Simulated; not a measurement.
# Cs2CdCl3: a trial structure relaxed, part 2 of 2

Where does this trial cell of Cs2CdCl3 go when cell and atoms are let free?

DFT PBE, scalar-relativistic, plane waves, PAW.

**4. Full relaxation**

The end of the coarse run is made exact in the group found at a tolerance of 0.06 Å and reduced to its primitive cell.

Input file input.yaml:

```yaml
crystal:
  lattice:
    - [9.1586402373, 0.0, 0.0]
    - [-4.5793201186, 7.9316151096, 0.0]
    - [0.0, 0.0, 4.4296188753]
  atoms:
    - { symbol: Cs, position: [0.6666666667, 0.3333333333, 0.0] }
    - { symbol: Cs, position: [0.3333333333, 0.6666666667, 0.0] }
    - { symbol: Cd, position: [0.0, 0.0, 0.0] }
    - { symbol: Cl, position: [0.5, 0.0, 0.5] }
    - { symbol: Cl, position: [0.0, 0.5, 0.5] }
    - { symbol: Cl, position: [0.5, 0.5, 0.5] }
basis:
  ecutwfc: 420
kpoints:
  mp_grid: { grid: [6, 6, 8] }
hamiltonian:
  xc: pbe
scf:
  occupations: { method: gaussian, width: 0.1 }
output:
  forces: true
  stress: true
  eigenvalues: true
relax:
  adjacent_minimum: "off"
  f_tol: 0.01
  max_steps: 80
  cell: { stress_tol: 0.05 }
```

Launch:

```console
$ dft run input.yaml --threads 1 --pin off --max-ram 2048MiB --backend cpu --events-out ev --progress --plain --runs-dir out
```

The log of the run:

```text
Warning: RAYON_NUM_THREADS=1 ignored (pool sized by the plan → 1); use --threads N
Engine: dft, aarch64-unknown-linux-gnu
Pseudopotentials: kind: paw
Pseudopotential: Cs, paw, valence charge 9, recommended cutoff 420 eV (normal), Cs.paw
Pseudopotential: Cd, paw, valence charge 20, recommended cutoff 420 eV (normal), Cd.paw
Pseudopotential: Cl, paw, valence charge 7, recommended cutoff 420 eV (normal), Cl.paw
Functional definition: PBE
  parameter kappa = 0.804
  parameter beta = 0.06672455060314922
  exchange = pbe_x(kappa = kappa, mu = beta*pi^2/3)
  correlation = pbe_c(beta = beta)
Crystal: 6 atoms, lattice volume = 321.780 Å³
Basis set: ecut = 420 eV, 6267 PW (Γ), exchange–correlation on 128×128×60 points (8 copies of the dense FFT grid, shifted against one another)
Bands: 36, of which v1, the nominal top of the filled ones, is band 30 counted from 1 (29 counted from 0)
Symmetry: 24 space group operations
Space group: P6/mmm (ITA 191), of the structure as read, at distance tolerance 6.9e-5 Å
k-points: 35 of 288
Non-local potential: Cs, projectors of the file, l = 0: 3, l = 1: 2, l = 2: 2, l = 3: 2
Non-local potential: Cd, projectors of the file, l = 0: 3, l = 1: 2, l = 2: 2, l = 3: 1
Non-local potential: Cl, projectors of the file, l = 0: 2, l = 1: 2, l = 2: 2
PAW form: soft (Blöchl's): semilocal exchange-correlation on the pseudo side does not see the compensation charge
PAW one-centre angular grid: Cs, 194 points (default); XC on 64 Gauss nodes
PAW one-centre angular grid: Cd, 590 points (default); XC on 64 Gauss nodes
PAW one-centre angular grid: Cl, 110 points (default); XC on 64 Gauss nodes
Initial density: superposition of atomic densities (neutral atoms: chi_scale 0, normalization atom), corrected by the library's trained network
Initial wavefunctions: pseudopotential atomic-orbital guess
Functional: x = pbe(κ = 0.804, μ = 0.2195149727645171), c = pbe(β = 0.06672455060314922)
SCF iter   1: F=—  HF=-22841.699686 eV  |F-HF|=—  |Δ(HF+E_count)|=         —  Δρ=1.22e-2  dr2=3.09e0  ethr=1.77e-3  ⟨swp⟩=8.5  Hψ=5876  notcnv=0
preconditioner: auto → LDOS  [metal: Δε(μ)=0.015 eV  Ē_g=10.317 eV  σ=0.100 eV  W_gap=0.08  n_scr=44 (ndim 8)  ℏωp=14.2 eV  f_vac=0.271  D(μ)=2.77/eV (n_scr^D=6)  β→1.0]
SCF iter   2: F=—  HF=-22841.667846 eV  |F-HF|=—  |Δ(HF+E_count)|=   3.18e-2  Δρ=1.57e-2  dr2=2.44e0  ethr=1.77e-3  ⟨swp⟩=4.3  Hψ=2793  notcnv=0  defer=54
SCF iter   3: F=—  HF=-22841.102473 eV  |F-HF|=—  |Δ(HF+E_count)|=   5.65e-1  Δρ=7.98e-3  dr2=9.79e-1  ethr=1.77e-3  ⟨swp⟩=3.0  Hψ=2076  notcnv=0  defer=47
SCF iter   4: F=—  HF=-22840.932282 eV  |F-HF|=—  |Δ(HF+E_count)|=   1.70e-1  Δρ=2.88e-3  dr2=1.92e-1  ethr=1.66e-3  ⟨swp⟩=2.9  Hψ=1779  notcnv=0  defer=49
SCF iter   5: F=—  HF=-22841.143971 eV  |F-HF|=—  |Δ(HF+E_count)|=   2.12e-1  Δρ=8.11e-3  dr2=1.04e0  ethr=3.26e-4  ⟨swp⟩=3.1  Hψ=2278  notcnv=0  defer=47  recentre
SCF iter   6: F=—  HF=-22840.944086 eV  |F-HF|=—  |Δ(HF+E_count)|=   2.00e-1  Δρ=4.53e-3  dr2=4.00e-1  ethr=3.26e-4  ⟨swp⟩=2.9  Hψ=2014  notcnv=0  defer=52
SCF iter   7: F=—  HF=-22840.928660 eV  |F-HF|=—  |Δ(HF+E_count)|=   1.54e-2  Δρ=2.75e-3  dr2=1.64e-1  ethr=3.26e-4  ⟨swp⟩=1.0  Hψ=1209  notcnv=0  defer=52
SCF iter   8: F=—  HF=-22840.919844 eV  |F-HF|=—  |Δ(HF+E_count)|=   8.82e-3  Δρ=7.83e-4  dr2=1.11e-2  ethr=2.78e-4  ⟨swp⟩=1.0  Hψ=1540  notcnv=0  defer=51
SCF iter   9: F=—  HF=-22840.919677 eV  |F-HF|=—  |Δ(HF+E_count)|=   1.67e-4  Δρ=6.69e-4  dr2=8.77e-3  ethr=1.87e-5  ⟨swp⟩=1.0  Hψ=1207  notcnv=0  defer=51
SCF iter  10: F=—  HF=-22840.919211 eV  |F-HF|=—  |Δ(HF+E_count)|=   4.67e-4  Δρ=9.03e-5  dr2=9.97e-5  ethr=1.49e-5  ⟨swp⟩=1.0  Hψ=1207  notcnv=0  defer=51
SCF iter  11: F=—  HF=-22840.919316 eV  |F-HF|=—  |Δ(HF+E_count)|=   1.06e-4  Δρ=1.67e-4  dr2=5.94e-4  ethr=1.69e-7  ⟨swp⟩=2.2  Hψ=1597  notcnv=0  defer=51
SCF iter  12: F=—  HF=-22840.919298 eV  |F-HF|=—  |Δ(HF+E_count)|=   1.80e-5  Δρ=1.11e-4  dr2=2.56e-4  ethr=1.69e-7  ⟨swp⟩=1.0  Hψ=1207  notcnv=0  defer=51
SCF iter  13: F=—  HF=-22840.919285 eV  |F-HF|=—  |Δ(HF+E_count)|=   1.33e-5  Δρ=1.16e-5  dr2=3.07e-6  ethr=1.69e-7  ⟨swp⟩=1.0  Hψ=1207  notcnv=0  defer=51
SCF iter  14: F=—  HF=-22840.919285 eV  |F-HF|=—  |Δ(HF+E_count)|=   1.78e-7  Δρ=2.44e-6  dr2=1.02e-7  ethr=5.20e-9  ⟨swp⟩=1.5  Hψ=1230  notcnv=0  defer=51
SCF iter  15: F=-22840.919285 eV  HF=-22840.919285 eV  |F-HF|=2.18e-10  |Δ(HF+E_count)|=   4.78e-9  Δρ=2.28e-7  dr2=3.93e-10  ethr=1.69e-10  ⟨swp⟩=13.3  Hψ=4838  notcnv=0
SCF 1 converged in 15 iterations: F = -22840.919285 eV  dr2 = 3.93e-10
relax step   1: F+E_penalty+E_count = -22840.91928465 eV  Δ(F+E_penalty+E_count) = +0.000e0 eV  max|allowed force component| = 1.446e-19 eV/Å  Δτ_max = 0.0000 Å  P = -0.040 GPa  Ω = 321.780 Å³  (15 SCF iters, dr2 threshold 1.00e-7 eV, accepted)
Initial density: handed on by an earlier stage of this run
Initial wavefunctions: pseudopotential atomic-orbital guess (no wavefunctions were taken with the density)
iter 1 solved again at ethr=1.38e-7 eV; its pass at ethr=3.10e-3 eV (dr2=8.13e-5 eV) is discarded
SCF iter   1: F=—  HF=-22840.919207 eV  |F-HF|=—  |Δ(HF+E_count)|=         —  Δρ=4.42e-7  dr2=2.28e-9  ethr=1.38e-7  ⟨swp⟩=3.5  Hψ=9466  notcnv=0
eigensolver tolerance schedule: the retry pair's looser diagonalisation over-reported the residual by 35674.13 of it (diagonalisation noise at an unbounded share of the residual, at the tolerance the schedule requests for it); recorded, not acted on — ethr = c·dr2/N_el stays at c = 1.0e-1
preconditioner: auto → LDOS  [metal: Δε(μ)=0.028 eV  Ē_g=10.305 eV  σ=0.100 eV  W_gap=0.16  n_scr=44 (ndim 8)  ℏωp=14.2 eV  f_vac=0.277  D(μ)=16.47/eV (n_scr^D=142)  β→1.0]
SCF iter   2: F=—  HF=-22840.919285 eV  |F-HF|=—  |Δ(HF+E_count)|=   7.78e-5  Δρ=5.16e-7  dr2=5.69e-10  ethr=3.86e-12  ⟨swp⟩=3.6  Hψ=3150  notcnv=0
SCF iter   3: F=—  HF=-22840.919285 eV  |F-HF|=—  |Δ(HF+E_count)|=  2.69e-10  Δρ=1.75e-7  dr2=2.10e-10  ethr=1.00e-12  ⟨swp⟩=2.0  Hψ=2195  notcnv=0
SCF iter   4: F=—  HF=-22840.919285 eV  |F-HF|=—  |Δ(HF+E_count)|=  6.91e-11  Δρ=9.75e-8  dr2=6.76e-11  ethr=1.00e-12  ⟨swp⟩=1.0  Hψ=1260  notcnv=0
SCF iter   5: F=-22840.919285 eV  HF=-22840.919285 eV  |F-HF|=1.09e-11  |Δ(HF+E_count)|=  4.37e-11  Δρ=3.50e-8  dr2=7.69e-12  ethr=1.00e-12  ⟨swp⟩=7.7  Hψ=5223  notcnv=0
SCF 2 converged in 5 iterations: F = -22840.919285 eV  dr2 = 7.69e-12
relax step   2: F+E_penalty+E_count = -22840.91928465 eV  Δ(F+E_penalty+E_count) = -5.821e-11 eV  max|allowed force component| = 3.614e-19 eV/Å  Δτ_max = 0.0000 Å  P = -0.040 GPa  Ω = 321.780 Å³  stress off target by 4.54e-2 GPa  SCF on the basis re-selected at this cell (its energy is not comparable with the rows above)  (5 SCF iters)
basis re-selected at this cell: Δ(F+E_penalty+E_count) = -5.821e-11 eV, ΔP = +0.000 GPa vs the last step (what re-selecting the basis moved, of the pressure what is left beyond the Pulay correction that the steps carried, after the strain that the cell walked since its last selection, with what the two solves' SCF thresholds leave and, on support functions, any second-order correction that the steps lacked; it is no measure of the basis error at this ecutwfc). This SCF's stress stands 4.54e-2 GPa from its target on what of the cell is left free (relax.cell.stress_tol is 5.00e-2 GPa) and its largest allowed force component is 3.61e-19 eV/Å (relax.f_tol is 1.00e-2 eV/Å): within both
SCF converged after 5 iterations
Free energy (F): -22840.919285 eV
Harris-Foulkes:  -22840.919285 eV  (|F-HF|=1.09e-11)
Internal energy: -22840.836951 eV  (E = F + TS)
E sigma→0 (E₀):  -22840.878118 eV
Entropy (-TS):   -0.082334 eV (-13.722 meV/atom)
Fermi energy:    -0.454050 eV
--- Per-component energies (eV) ---
  E_band       = -891.791052
  E_kinetic    = 1272.101345
  E_local      = -6541.203367  (includes V_loc(G=0)·N_el)
  E_nonlocal   = 178.451315
  E_hartree    = 2805.135012
  E_xc         = -844.760546
  E_vxc        = -837.366451  (∫ρ·V_xc dr)
  E_paw        = -16195.168889  (= ΣΔE_a)
  E_vpaw       = -574.044158  (= ΣTr[D̂ρ^β])
  E_aug_tail   = 0.000281  (compensation charges beyond the density's cutoff)
  E_ewald      = -3515.392102
  E_smearing   = -0.082334  (= −TS)
  E_closure    = 0.000000  (closes the sum)
  Σ components = -22840.919285   (vs F -22840.919285, Δ=0.00e0)
--- Forces (eV/Å), atoms counted from 1 ---
  atom   1  Cs    -0.00000000    -0.00000000    -0.00000000
  atom   2  Cs     0.00000000     0.00000000     0.00000000
  atom   3  Cd    -0.00000000    -0.00000000     0.00000000
  atom   4  Cl     0.00000000     0.00000000     0.00000000
  atom   5  Cl     0.00000000     0.00000000     0.00000000
  atom   6  Cl     0.00000000     0.00000000     0.00000000
  max |Σ_I F_I| component: 1.98e-28 eV/Å
--- Stress (GPa, compression-positive) ---
       -0.045408      -0.000000      -0.000000
       -0.000000      -0.045408      -0.000000
       -0.000000      -0.000000      -0.029648
  P = ⅓ Tr σ = -0.0402 GPa (-0.402 kbar)
--- Band table (eV; the first three rows and the last of 35) ---
  k-point 0: bands = ["-101.5270", "-62.5921", "-62.5921", "-62.5909", "-19.2414", "-19.2281", "-12.5267", "-12.5267", "-12.4928", "-7.4127", "-7.3770", "-7.3770", "-7.3678", "-7.3678", "-6.1623", "-6.1623", "-6.0088", "-6.0088", "-5.9126", "-5.8435", "-1.2426", "-1.2360", "-0.8192", "-0.8192", "-0.6703", "-0.6703", "-0.5586", "-0.5246", "-0.5246", "-0.4119", "3.9491", "3.9491", "5.3677", "5.7844", "6.6252", "6.9258"]
  k-point 1: bands = ["-101.5270", "-62.5921", "-62.5921", "-62.5910", "-19.2356", "-19.2232", "-12.5179", "-12.5179", "-12.4995", "-7.4043", "-7.3768", "-7.3768", "-7.3705", "-7.3705", "-6.1427", "-6.1427", "-6.0334", "-6.0334", "-5.9493", "-5.9484", "-1.1563", "-1.1156", "-0.8120", "-0.8120", "-0.6888", "-0.6888", "-0.5743", "-0.5743", "-0.5478", "-0.5244", "4.0129", "4.0129", "5.4858", "5.7981", "6.1178", "6.9834"]
  k-point 2: bands = ["-101.5270", "-62.5921", "-62.5921", "-62.5910", "-19.2215", "-19.2114", "-12.5159", "-12.4965", "-12.4965", "-7.3839", "-7.3770", "-7.3770", "-7.3762", "-7.3762", "-6.1839", "-6.0941", "-6.0941", "-6.0934", "-6.0934", "-6.0304", "-1.0000", "-0.8422", "-0.8422", "-0.8313", "-0.7276", "-0.7276", "-0.7023", "-0.6446", "-0.6446", "-0.5214", "4.1800", "4.1800", "4.3442", "6.1783", "6.9467", "7.0419"]
  k-point 34: bands = ["-101.5270", "-62.5920", "-62.5920", "-62.5910", "-19.1980", "-19.1980", "-12.5034", "-12.5034", "-12.4657", "-7.3860", "-7.3860", "-7.3751", "-7.3751", "-7.3552", "-6.3117", "-6.3117", "-6.1876", "-6.1029", "-6.1029", "-6.0137", "-0.9644", "-0.9644", "-0.8999", "-0.7770", "-0.7527", "-0.7427", "-0.7427", "-0.5495", "-0.5495", "-0.4022", "2.9970", "4.5957", "4.5957", "6.8569", "6.8862", "6.8862"]
--- Relaxed structure (1 steps of the walk, 1 accepted, 1 SCFs on fresh bases) ---
  F+E_penalty+E_count = -22840.91928465 eV   max|allowed force component| = 3.614e-19 eV/Å   (the final SCF, on the basis selected at the relaxed cell)
  cell:  # Å, volume = 321.7800 Å³
    - [9.158640237286063, -2.8867871262081923e-11, 0.0]
    - [-4.579320118618032, 7.931615109626504, 0.0]
    - [0.0, 0.0, 4.4296188753]
  atoms:
    - { symbol: Cs, position: [0.6666666666666667, 0.33333333333333337, 0.0] }
    - { symbol: Cs, position: [0.33333333333333337, 0.6666666666666667, 0.0] }
    - { symbol: Cd, position: [0.0, 0.0, 0.0] }
    - { symbol: Cl, position: [0.5, 4.0389678347315804e-28, 0.5000000000000001] }
    - { symbol: Cl, position: [-2.7755575615628914e-17, 0.49999999999999994, 0.5000000000000001] }
    - { symbol: Cl, position: [0.5, 0.5, 0.5000000000000001] }
```

Run time: 78 s. Hardware: 1 thread of Arm Neoverse V1, shared host; peak memory 0.69 GiB.

Step by step:

```csv
step,E - E(step 1) (eV/cell),largest force component (eV/Å),pressure (GPa),volume (Å³)
1,0.0000,0.0000,-0.04,321.78
2,0.0000,0.0000,-0.04,321.78
```

Step 1 is the start. Step 2 repeats the geometry before it on a plane-wave basis chosen anew for that cell, so its energy need not be comparable with the rows above.

|  | before | after | change |
| --- | --- | --- | --- |
| a (Å) | 9.159 | 9.159 | 0.0 % |
| b (Å) | 9.159 | 9.159 | 0.0 % |
| c (Å) | 4.430 | 4.430 | 0.0 % |
| volume (Å³/atom) | 53.63 | 53.63 | 0.0 % |
| shortest distance (Å) | 3.449 | 3.449 | 0.0 % |
| space group (0.01 Å) | P6/mmm | P6/mmm | same |

Forces and stress were held to the start's 24 operations: a distortion of lower symmetry was not tested.

**5. What came out**

The summary covers parts 1 to 2. Changes of volume or cell count from the first structure of part 1.

| quantity | value |
| --- | --- |
| symmetry at the end (tolerance 0.05 Å) | space group P6/mmm (No. 191) |
| conventional cell | a = 9.159 Å, b = 9.159 Å, c = 4.430 Å, α = 90.00°, β = 90.00°, γ = 120.00° |
| volume | 53.63 Å³/atom |
| energy over the elements (uncorrected; H, N, O, F and Cl as molecules) | -1.09 eV/atom |
| gap on the mesh | none (metal) |

What this shows: The space group P6/mmm (No. 191) is kept, and the volume per atom grows by 53.9 % from the first guess. A negative formation energy is needed for stability but isn't enough; other structures and compounds were not set against it here. No finished test with a distortion of lower symmetry is shown, so the end may be a saddle point. Spin polarisation is off in the runs that give these values; a magnetic solution could lie lower.
